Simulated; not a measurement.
# SrTiC2: one candidate of a structure search, part 2 of 2

The task: take a trial cell of SrTiC2 to zero force and stress.

DFT PBE, scalar-relativistic, plane waves, PAW. The steps go on from the part before.

## 4. Relaxation on the finer mesh

The end of the coarse run is made exact in the group found at a tolerance of 0.06 Å and reduced to its primitive cell.

Input file input.yaml:

```yaml
crystal:
  lattice:
    - [3.3681180427, 0.0, 0.0]
    - [0.0, 3.3681180427, 0.0]
    - [0.0, 0.0, 5.0678140259]
  atoms:
    - { symbol: Sr, position: [0.5, 0.5, 0.5] }
    - { symbol: Ti, position: [0.0, 0.0, 0.0] }
    - { symbol: C, position: [0.0, 0.0, 0.5] }
    - { symbol: C, position: [0.5, 0.5, 0.0] }
basis:
  ecutwfc: 420
kpoints:
  mp_grid: { grid: [14, 14, 10] }
hamiltonian:
  xc: pbe
scf:
  occupations: { method: gaussian, width: 0.1 }
output:
  forces: true
  stress: true
  eigenvalues: true
relax:
  adjacent_minimum: "off"
  f_tol: 0.01
  max_steps: 80
  cell: { stress_tol: 0.05 }
```

On the command line:

```bash
$ dft run input.yaml --threads 1 --pin off --max-ram 2048MiB --backend cpu --events-out ev --progress --plain --runs-dir out
```

The log of the run, cut to the lines that bear on the results:

```text
Warning: RAYON_NUM_THREADS=1 ignored (pool sized by the plan → 1); use --threads N
[...]
Pseudopotentials: kind: paw
Pseudopotential: Sr, paw, valence charge 10, recommended cutoff 420 eV (normal), Sr.paw
Pseudopotential: Ti, paw, valence charge 12, recommended cutoff 420 eV (normal), Ti.paw
Pseudopotential: C, paw, valence charge 4, recommended cutoff 420 eV (normal), C.paw
Functional definition: PBE
[...]
Crystal: 4 atoms, lattice volume = 57.490 Å³
Basis set: ecut = 420 eV, 1121 PW (Γ), exchange–correlation on 48×48×72 points (8 copies of the dense FFT grid, shifted against one another)
Bands: 19, of which v1, the nominal top of the filled ones, is band 15 counted from 1 (14 counted from 0)
Symmetry: 16 space group operations
Space group: P4/mmm (ITA 123), of the structure as read, at distance tolerance 3.9e-5 Å
k-points: 216 of 1960
[...]
        0.000000       0.009071       0.000000
        0.000000       0.000000      -0.023643
  P = ⅓ Tr σ = -0.0018 GPa (-0.018 kbar)
--- Band table (eV; the first three rows and the last of 216) ---
  k-point 0: bands = ["-46.5911", "-22.8635", "-22.7097", "-22.7097", "-22.2102", "-4.6094", "-4.1789", "-4.1789", "0.3422", "1.4576", "9.0601", "10.2756", "11.1612", "11.1612", "11.8473", "11.8473", "11.8774", "12.0053", "12.0053"]
[...]
--- Relaxed structure (4 steps of the walk, 4 accepted, 1 SCFs on fresh bases) ---
  F+E_penalty+E_count = -6542.10448003 eV   max|allowed force component| = 7.396e-31 eV/Å   (the final SCF, on the basis selected at the relaxed cell)
  cell:  # Å, volume = 57.4073 Å³
    - [3.3782619547839556, -3.1513548070697454e-35, 0.0]
    - [-3.1513548070697454e-35, 3.3782619547839556, 0.0]
    - [0.0, 0.0, 5.030141378658194]
  atoms:
    - { symbol: Sr, position: [0.5, 0.5, 0.5] }
    - { symbol: Ti, position: [8.596024692039497e-35, 1.3960251225399102e-38, 0.0] }
    - { symbol: C, position: [8.568104189588699e-35, -3.4900628063497753e-38, 0.5] }
    - { symbol: C, position: [0.5, 0.5, 0.0] }
```

It took 72 s on 1 thread of Intel Xeon Platinum 8259CL at 2.50GHz (Skylake/Cascade Lake), shared host; peak memory 0.56 GiB.

Relaxation path:

| step | energy from step 1 (eV/cell) | largest force component (eV/Å) | pressure (GPa) | volume (Å³) |
| --- | --- | --- | --- | --- |
| 1 | 0.0000 | 0.0000 | -0.17 | 57.49 |
| 2 | -0.0009 | 0.0000 | 0.22 | 57.29 |
| 3 | -0.0012 | 0.0000 | 0.12 | 57.34 |
| 4 | -0.0012 | 0.0000 | 0.00 | 57.41 |
| 5 | -0.0011 | 0.0000 | 0.00 | 57.41 |

Step 1 is the start. Step 5 repeats the geometry before it on a plane-wave basis chosen anew for that cell, so its energy need not be comparable with the rows above.

|  | before | after | change |
| --- | --- | --- | --- |
| a (Å) | 3.368 | 3.378 | +0.3 % |
| b (Å) | 3.368 | 3.378 | +0.3 % |
| c (Å) | 5.068 | 5.030 | -0.7 % |
| volume (Å³/atom) | 14.37 | 14.35 | -0.1 % |
| shortest distance (Å) | 2.382 | 2.389 | +0.3 % |
| space group (0.01 Å) | P4/mmm | P4/mmm | same |

The run keeps the 16 symmetry operations of the start, so it could not have lowered the symmetry.

## 5. Results

This closing draws on all 2 parts. Changes of volume or cell count from the first structure of part 1.

```
                              quantity                                                                      value
symmetry at the end (tolerance 0.05 Å)                                               space group P4/mmm (No. 123)
                     conventional cell  a = 3.378 Å, b = 3.378 Å, c = 5.030 Å, α = 90.00°, β = 90.00°, γ = 90.00°
                                volume                                                              14.35 Å³/atom
              energy over the elements                                                              +0.92 eV/atom
                       gap on the mesh                                                               none (metal)
```

What this shows: The space group P4/mmm (No. 123) is kept, and the volume per atom shrinks by 15.9 % from the first guess. With a positive formation energy it can't be a ground state. No finished test with a distortion of lower symmetry is shown, so the end may be a saddle point.
